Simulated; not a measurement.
**C2H6FGaO: a spread of methods and bases**

Aim: run C2H6FGaO under a spread of inputs, and see what each costs and gives.

The runs use an electronic-structure code, Gaussian basis; the settings change from run to run.

## (1) The relaxed structure

An earlier PBE0-D4 in a triple-zeta def2 set relaxation fixed the geometry.

SMILES `C[O][Ga]([CH3])[F]`, 11 atoms, charge 0, spin multiplicity 1.

Atoms are counted from 1 here; the program's logs count them from 0.

Bond lengths: C1–O2 1.404 Å, C1–H6 1.095 Å, C1–H7 1.099 Å, C1–H8 1.095 Å, O2–Ga3 1.773 Å, Ga3–C4 1.944 Å, Ga3–F5 1.753 Å, C4–H9 1.092 Å, C4–H10 1.090 Å, C4–H11 1.090 Å. Angles: O2–C1–H6 109.8°, O2–C1–H7 113.7°, O2–C1–H8 110.0°, H6–C1–H7 107.6°, H6–C1–H8 108.0°, H7–C1–H8 107.6°, C1–O2–Ga3 123.4°, O2–Ga3–C4 128.7°, O2–Ga3–F5 110.2°, C4–Ga3–F5 121.1°, Ga3–C4–H9 109.5°, Ga3–C4–H10 109.6°, Ga3–C4–H11 111.2°, H9–C4–H10 108.3°, H9–C4–H11 108.6°, H10–C4–H11 109.5°.

Geometry (Å):

```xyz
11
charge 0, multiplicity 1
C     0.00534   -0.11676    1.96564
O     0.52856    0.89582    1.14592
Ga    0.45325    0.85567   -0.62461
C    -0.31073   -0.50974   -1.77824
F     1.19203    2.29707   -1.29383
H     0.79421   -0.51524    2.61249
H    -0.42387   -0.95967    1.40603
H    -0.78351    0.29100    2.60704
H    -1.33418   -0.23541   -2.04067
H     0.27170   -0.57977   -2.69694
H    -0.32728   -1.48009   -1.28221
```

## (2) SVWN5/cc-pVTZ

Set apart from the defaults: charge +1, multiplicity 2, restricted open-shell orbitals, atoms shaken by 0.15 Å.

Input file in.yaml:

```yaml
crystal:
  periodic: [false, false, false]
  atoms:
    - {symbol: C, position_ang: [-0.003770, -0.140733, 2.048952]}
    - {symbol: O, position_ang: [0.592906, 1.036918, 1.040309]}
    - {symbol: Ga, position_ang: [0.467494, 0.858260, -0.732449]}
    - {symbol: C, position_ang: [-0.133407, -0.559279, -2.026805]}
    - {symbol: F, position_ang: [1.186992, 2.278349, -1.219796]}
    - {symbol: H, position_ang: [1.147072, -0.589751, 2.494105]}
    - {symbol: H, position_ang: [-0.219978, -0.842088, 1.208493]}
    - {symbol: H, position_ang: [-0.770478, 0.121467, 2.570501]}
    - {symbol: H, position_ang: [-1.147179, 0.003748, -2.337585]}
    - {symbol: H, position_ang: [0.432522, -0.688463, -2.637401]}
    - {symbol: H, position_ang: [-0.403903, -1.321644, -1.145347]}
basis:
  gaussian: {orbitals: cc-pVTZ}
total_charge: 1
magnetization: {spin_polarized: false, initial_magnetization: 1}
hamiltonian: {xc: {name: SVWN5}}
```

Command:

```
> dft run in.yaml --threads 2 --pin off --events-out ev --progress --plain --max-ram 22528MiB --backend cpu
```

Output:

```text
Functional definition: SVWN5
  name "SVWN5"
  cite "Dirac, Proc. Camb. Phil. Soc. 26, 376 (1930) doi:10.1017/S0305004100016108"
  cite "Slater, Phys. Rev. 81, 385 (1951) doi:10.1103/PhysRev.81.385"
  cite "Vosko, Wilk & Nusair, Can. J. Phys. 58, 1200 (1980) doi:10.1139/p80-159"
  exchange = slater_x
  correlation = vwn5_c
1364 factors; their error is unknown
mean field evaluation 1: about -59143.2866 eV, gradient 1.2e2 eV
mean field evaluation 2: about -58983.9467 eV, gradient 2.7e2 eV
mean field evaluation 4: about -59163.0016 eV, gradient 5.6e1 eV
mean field evaluation 8: about -59169.0684 eV, gradient 2.0e1 eV
mean field evaluation 16: about -59170.7389 eV, gradient 4.6e-2 eV
mean field evaluation 32: about -59170.1916 eV, gradient 1.0e1 eV
mean field evaluation 64: about -59097.4137 eV, gradient 1.1e2 eV
mean field evaluation 96: about -59151.3096 eV, gradient 2.0e1 eV
mean field -59170.70315477 eV, -2174.4832335945 hartree, gradient 1.1e-5 eV, S^2 0.750000; 7 other end points of the search recorded, 0 dependent functions left out
reference -59170.70319861 eV, -2174.4832352056 hartree; 33, 32 occupied and 214, 215 virtual orbitals, 1364 factors
Total energy: -59170.70319861 eV, -2174.4832352056 hartree
```

It took 18 s on 2 threads of AMD EPYC 7R13, shared host; peak memory 0.8 GiB.

## (3) revPBE/STO-3G

Options: high accuracy.

Input file in.yaml:

```yaml
crystal:
  periodic: [false, false, false]
  atoms:
    - {symbol: C, position_ang: [0.005335, -0.116760, 1.965637]}
    - {symbol: O, position_ang: [0.528559, 0.895824, 1.145922]}
    - {symbol: Ga, position_ang: [0.453252, 0.855675, -0.624612]}
    - {symbol: C, position_ang: [-0.310735, -0.509743, -1.778236]}
    - {symbol: F, position_ang: [1.192029, 2.297072, -1.293828]}
    - {symbol: H, position_ang: [0.794211, -0.515237, 2.612488]}
    - {symbol: H, position_ang: [-0.423872, -0.959670, 1.406025]}
    - {symbol: H, position_ang: [-0.783513, 0.291000, 2.607035]}
    - {symbol: H, position_ang: [-1.334184, -0.235407, -2.040675]}
    - {symbol: H, position_ang: [0.271699, -0.579770, -2.696944]}
    - {symbol: H, position_ang: [-0.327281, -1.480085, -1.282211]}
basis:
  gaussian: {orbitals: STO-3G}
hamiltonian: {xc: {name: revPBE}}
accuracy: high
output: {forces: true}
```

Same command.

Output, shortened:

```text
Functional definition: revPBE
  name "revPBE"
  cite "Zhang & Yang, Phys. Rev. Lett. 80, 890 (1998) doi:10.1103/PhysRevLett.80.890"
  cite "Perdew, Burke & Ernzerhof, Phys. Rev. Lett. 77, 3865 (1996) doi:10.1103/PhysRevLett.77.3865"
[...]
824 factors; integrals over basis functions are off by at most 3.0e-9 eV
[...]
mean field -58600.19101855 eV, -2153.5172992956 hartree, gradient 1.5e-8 eV, S^2 0.000000; 4 other end points of the search recorded, 0 dependent functions left out
[...]
reference -58600.19102190 eV, -2153.5172994189 hartree; 33, 33 occupied and 11, 11 virtual orbitals, 824 factors
Total energy: -58600.19102190 eV, -2153.5172994189 hartree
Atom 0 at     0.005335    -0.116760     1.965637 Å, force    -0.757840    -1.457371     0.255238 eV/Å
Atom 1 at     0.528559     0.895824     1.145922 Å, force     1.339912     2.777501    -4.922974 eV/Å
Atom 2 at     0.453252     0.855675    -0.624612 Å, force    -0.201641    -0.372162     1.027638 eV/Å
Atom 3 at    -0.310735    -0.509743    -1.778236 Å, force     1.325136     2.566730     1.841199 eV/Å
Atom 4 at     1.192029     2.297072    -1.293828 Å, force    -0.907901    -1.802616     1.305328 eV/Å
Atom 5 at     0.794211    -0.515237     2.612488 Å, force     0.699700    -0.373082     0.687912 eV/Å
Atom 6 at    -0.423872    -0.959670     1.406025 Å, force    -0.396235    -0.771613    -0.165506 eV/Å
Atom 7 at    -0.783513     0.291000     2.607035 Å, force    -0.713865     0.344981     0.677867 eV/Å
Atom 8 at    -1.334184    -0.235407    -2.040675 Å, force    -0.555793    -0.001904    -0.218119 eV/Å
Atom 9 at     0.271699    -0.579770    -2.696944 Å, force     0.207894    -0.284466    -0.603445 eV/Å
Atom 10 at    -0.327281    -1.480085    -1.282211 Å, force    -0.039367    -0.625997     0.114862 eV/Å
Dipole moment:    -0.100034    -0.178022     0.115750 e Å
```

Run time: 3.9 s. Hardware: 2 threads of AMD EPYC 7R13, shared host.

Largest force 5.809 eV/Å, dipole 1.13 D.

## (4) r2SCANh/pcseg-2

Edit in.yaml of step 3 so:

```diff
@@ -15,5 +15,4 @@
 basis:
-  gaussian: {orbitals: STO-3G}
-hamiltonian: {xc: {name: revPBE}}
-accuracy: high
+  gaussian: {orbitals: pcseg-2}
+hamiltonian: {xc: {name: r2SCANh}}
 output: {forces: true}
```

Same command.

Output, shortened:

```text
Functional definition: r2SCANh
  name "r2SCANh"
  cite "Bursch, Neugebauer, Ehlert & Grimme, J. Chem. Phys. 156, 134105 (2022) doi:10.1063/5.0086040"
  cite "Furness, Kaplan, Ning, Perdew & Sun, J. Phys. Chem. Lett. 11, 8208 (2020) doi:10.1021/acs.jpclett.0c02405"
  cite "Furness, Kaplan, Ning, Perdew & Sun, J. Phys. Chem. Lett. 11, 9248 (2020) doi:10.1021/acs.jpclett.0c03077"
  parent r2scan
[...]
1319 factors; their error is unknown
[...]
mean field -59315.03213427 eV, -2179.7872257615 hartree, gradient 5.0e-5 eV, S^2 0.000000; 0 other end points of the search recorded, 0 dependent functions left out
[...]
reference -59315.03215198 eV, -2179.7872264125 hartree; 33, 33 occupied and 214, 214 virtual orbitals, 1319 factors
Total energy: -59315.03215198 eV, -2179.7872264125 hartree
Atom 0 at     0.005335    -0.116760     1.965637 Å, force    -0.090677    -0.180415     0.171668 eV/Å
Atom 1 at     0.528559     0.895824     1.145922 Å, force     0.054549     0.114174    -0.206742 eV/Å
Atom 2 at     0.453252     0.855675    -0.624612 Å, force     0.027120     0.062322    -0.000693 eV/Å
Atom 3 at    -0.310735    -0.509743    -1.778236 Å, force     0.006675    -0.005957    -0.007113 eV/Å
Atom 4 at     1.192029     2.297072    -1.293828 Å, force    -0.077886    -0.154802     0.082068 eV/Å
Atom 5 at     0.794211    -0.515237     2.612488 Å, force    -0.074157     0.042123    -0.064011 eV/Å
Atom 6 at    -0.423872    -0.959670     1.406025 Å, force     0.039525     0.079505     0.031931 eV/Å
Atom 7 at    -0.783513     0.291000     2.607035 Å, force     0.078715    -0.033514    -0.063206 eV/Å
Atom 8 at    -1.334184    -0.235407    -2.040675 Å, force     0.090861    -0.023442     0.023088 eV/Å
Atom 9 at     0.271699    -0.579770    -2.696944 Å, force    -0.054123     0.008179     0.082973 eV/Å
Atom 10 at    -0.327281    -1.480085    -1.282211 Å, force    -0.000602     0.091826    -0.049963 eV/Å
Dipole moment:    -0.374586    -0.696727    -0.047531 e Å
```

Run time: 12 s. Hardware: 2 threads of AMD EPYC 7R13, shared host; peak memory 0.74 GiB.

Largest force 0.265 eV/Å, dipole 3.81 D.

## (5) RPBE/cc-pVTZ-DK

Options: charge +1, multiplicity 2, D3(BJ) dispersion, the search for lower states set to off.

Edit in.yaml of step 4 so:

```diff
@@ -15,4 +15,6 @@
 basis:
-  gaussian: {orbitals: pcseg-2}
-hamiltonian: {xc: {name: r2SCANh}}
-output: {forces: true}
+  gaussian: {orbitals: cc-pVTZ-DK}
+total_charge: 1
+magnetization: {spin_polarized: true, initial_magnetization: 1}
+hamiltonian: {xc: {name: RPBE}, dispersion: d3bj}
+scf: {lower_state_search: off}
```

The command is unchanged.

Output, shortened:

```text
Functional definition: RPBE
  name "RPBE"
  cite "Hammer, Hansen & Nørskov, Phys. Rev. B 59, 7413 (1999) doi:10.1103/PhysRevB.59.7413"
  cite "Perdew, Burke & Ernzerhof, Phys. Rev. Lett. 77, 3865 (1996) doi:10.1103/PhysRevLett.77.3865"
[...]
1373 factors; their error is unknown
[...]
mean field -59829.06181199 eV, -2198.6774679959 hartree, gradient 2.5e-6 eV, S^2 0.753503; 0 other end points of the search recorded, 0 dependent functions left out
reference -59829.06185921 eV, -2198.6774697314 hartree; 33, 32 occupied and 214, 215 virtual orbitals, 1373 factors
Total energy: -59830.07863004 eV, -2198.7148353702 hartree
Relativity: scalar
Checks for a lower state left out: stability, starts, cluster_reference, orbital_swaps, neighbouring_geometries, increment
```

It took 10 s on 2 threads of AMD EPYC 7R13, shared host.

⟨S²⟩ 0.754.

## (6) r2SCANh/cc-pVDZ

Edit in.yaml of step 5 so:

```diff
@@ -15,6 +15,4 @@
 basis:
-  gaussian: {orbitals: cc-pVTZ-DK}
-total_charge: 1
-magnetization: {spin_polarized: true, initial_magnetization: 1}
-hamiltonian: {xc: {name: RPBE}, dispersion: d3bj}
-scf: {lower_state_search: off}
+  gaussian: {orbitals: cc-pVDZ}
+hamiltonian: {xc: {name: r2SCANh}}
+output: {forces: true}
```

Same command.

Output, shortened:

```text
Functional definition: r2SCANh
  name "r2SCANh"
  cite "Bursch, Neugebauer, Ehlert & Grimme, J. Chem. Phys. 156, 134105 (2022) doi:10.1063/5.0086040"
  cite "Furness, Kaplan, Ning, Perdew & Sun, J. Phys. Chem. Lett. 11, 8208 (2020) doi:10.1021/acs.jpclett.0c02405"
  cite "Furness, Kaplan, Ning, Perdew & Sun, J. Phys. Chem. Lett. 11, 9248 (2020) doi:10.1021/acs.jpclett.0c03077"
  parent r2scan
[...]
1100 factors; integrals over basis functions are off by at most 9.5e-4 eV
[...]
mean field -59310.42312549 eV, -2179.6178478131 hartree, gradient 3.2e-5 eV, S^2 0.000000; 0 other end points of the search recorded, 0 dependent functions left out
[...]
reference -59310.42313781 eV, -2179.6178482656 hartree; 33, 33 occupied and 80, 80 virtual orbitals, 1100 factors
Total energy: -59310.42313781 eV, -2179.6178482656 hartree
[...]
Atom 1 at     0.528559     0.895824     1.145922 Å, force     0.119754     0.218191     0.128119 eV/Å
Atom 2 at     0.453252     0.855675    -0.624612 Å, force    -0.154072    -0.265950    -0.223835 eV/Å
Atom 3 at    -0.310735    -0.509743    -1.778236 Å, force     0.125752     0.183284     0.176121 eV/Å
Atom 4 at     1.192029     2.297072    -1.293828 Å, force     0.117092     0.229504    -0.103641 eV/Å
Atom 5 at     0.794211    -0.515237     2.612488 Å, force     0.175303    -0.090606     0.160367 eV/Å
Atom 6 at    -0.423872    -0.959670     1.406025 Å, force    -0.103860    -0.199916    -0.123891 eV/Å
Atom 7 at    -0.783513     0.291000     2.607035 Å, force    -0.177476     0.090000     0.158787 eV/Å
Atom 8 at    -1.334184    -0.235407    -2.040675 Å, force    -0.247727     0.084362    -0.055614 eV/Å
Atom 9 at     0.271699    -0.579770    -2.696944 Å, force     0.149155    -0.005950    -0.220480 eV/Å
Atom 10 at    -0.327281    -1.480085    -1.282211 Å, force    -0.004299    -0.234416     0.123786 eV/Å
Dipole moment:    -0.373611    -0.688542    -0.049086 e Å
```

Wall time 7.5 s (2 threads of AMD EPYC 7R13, shared host).

Largest force 0.380 eV/Å, dipole 3.77 D.

## (7) PBE-QIDH/cc-pVTZ

Set apart from the defaults: unrestricted orbitals, atoms shaken by 0.03 Å, density fitting with def2-universal-jkfit.

Input file in.yaml:

```yaml
crystal:
  periodic: [false, false, false]
  atoms:
    - {symbol: C, position_ang: [-0.058415, -0.093002, 1.990761]}
    - {symbol: O, position_ang: [0.542285, 0.886391, 1.185454]}
    - {symbol: Ga, position_ang: [0.436503, 0.810558, -0.646014]}
    - {symbol: C, position_ang: [-0.294427, -0.494047, -1.856469]}
    - {symbol: F, position_ang: [1.185602, 2.367141, -1.299753]}
    - {symbol: H, position_ang: [0.803921, -0.511538, 2.583600]}
    - {symbol: H, position_ang: [-0.449337, -0.953121, 1.476926]}
    - {symbol: H, position_ang: [-0.795351, 0.355083, 2.643836]}
    - {symbol: H, position_ang: [-1.309656, -0.226244, -2.049552]}
    - {symbol: H, position_ang: [0.282254, -0.590933, -2.619108]}
    - {symbol: H, position_ang: [-0.338365, -1.463938, -1.287365]}
basis:
  gaussian: {orbitals: cc-pVTZ, fitting: {mean_field: def2-universal-jkfit}}
magnetization: {spin_polarized: true, initial_magnetization: 0}
hamiltonian: {xc: {name: PBE-QIDH}}
output: {forces: true}
```

Same command.

Output, shortened:

```text
Functional definition: PBE-QIDH
  name "PBE-QIDH"
  cite "Brémond, Sancho-García, Pérez-Jiménez & Adamo, J. Chem. Phys. 141, 031101 (2014) doi:10.1063/1.4890314"
  cite "Perdew, Burke & Ernzerhof, Phys. Rev. Lett. 77, 3865 (1996) doi:10.1103/PhysRevLett.77.3865"
[...]
678 factors; integrals over basis functions are off by at most 9.6e-1 eV
[...]
mean field -59283.38951524 eV, -2178.6243809603 hartree, gradient 4.4e-6 eV, S^2 0.000000; 0 other end points of the search recorded, 0 dependent functions left out
13 core orbitals not correlated: weight in the atoms' cores, before any rotation towards them, 1.000 or more for the frozen orbitals, at most 0.000 for the correlated occupied ones
reference -59283.38952940 eV, -2178.6243814808 hartree; 20, 20 occupied and 214, 214 virtual orbitals, 678 factors
second order -30.86363553 eV of doubles, -0.00000000 eV of singles
[...]
Atom 1 at     0.542285     0.886391     1.185454 Å, force    -0.554750     0.023921    -2.153116 eV/Å
Atom 2 at     0.436503     0.810558    -0.646014 Å, force     1.082220     2.330464     1.036468 eV/Å
Atom 3 at    -0.294427    -0.494047    -1.856469 Å, force    -3.018123    -0.828967     6.274721 eV/Å
Atom 4 at     1.185602     2.367141    -1.299753 Å, force    -0.864125    -1.888533     0.723593 eV/Å
Atom 5 at     0.803921    -0.511538     2.583600 Å, force    -1.194108     0.311364    -0.019511 eV/Å
Atom 6 at    -0.449337    -0.953121     1.476926 Å, force    -0.562405    -0.194704    -0.471571 eV/Å
Atom 7 at    -0.795351     0.355083     2.643836 Å, force    -0.147959    -0.086504     0.092601 eV/Å
Atom 8 at    -1.309656    -0.226244    -2.049552 Å, force    -0.473638     0.202930    -0.540752 eV/Å
Atom 9 at     0.282254    -0.590933    -2.619108 Å, force     3.318705    -0.537818    -5.121630 eV/Å
Atom 10 at    -0.338365    -1.463938    -1.287365 Å, force     0.088252     0.926431    -0.671701 eV/Å
Dipole moment:    -0.429876    -0.811292    -0.080666 e Å
```

Wall time 33 s (2 threads of AMD EPYC 7R13, shared host); peak memory 1.1 GiB.

Largest force 7.012 eV/Å, dipole 4.43 D, ⟨S²⟩ 0.000.

[end of part 1 of 2]
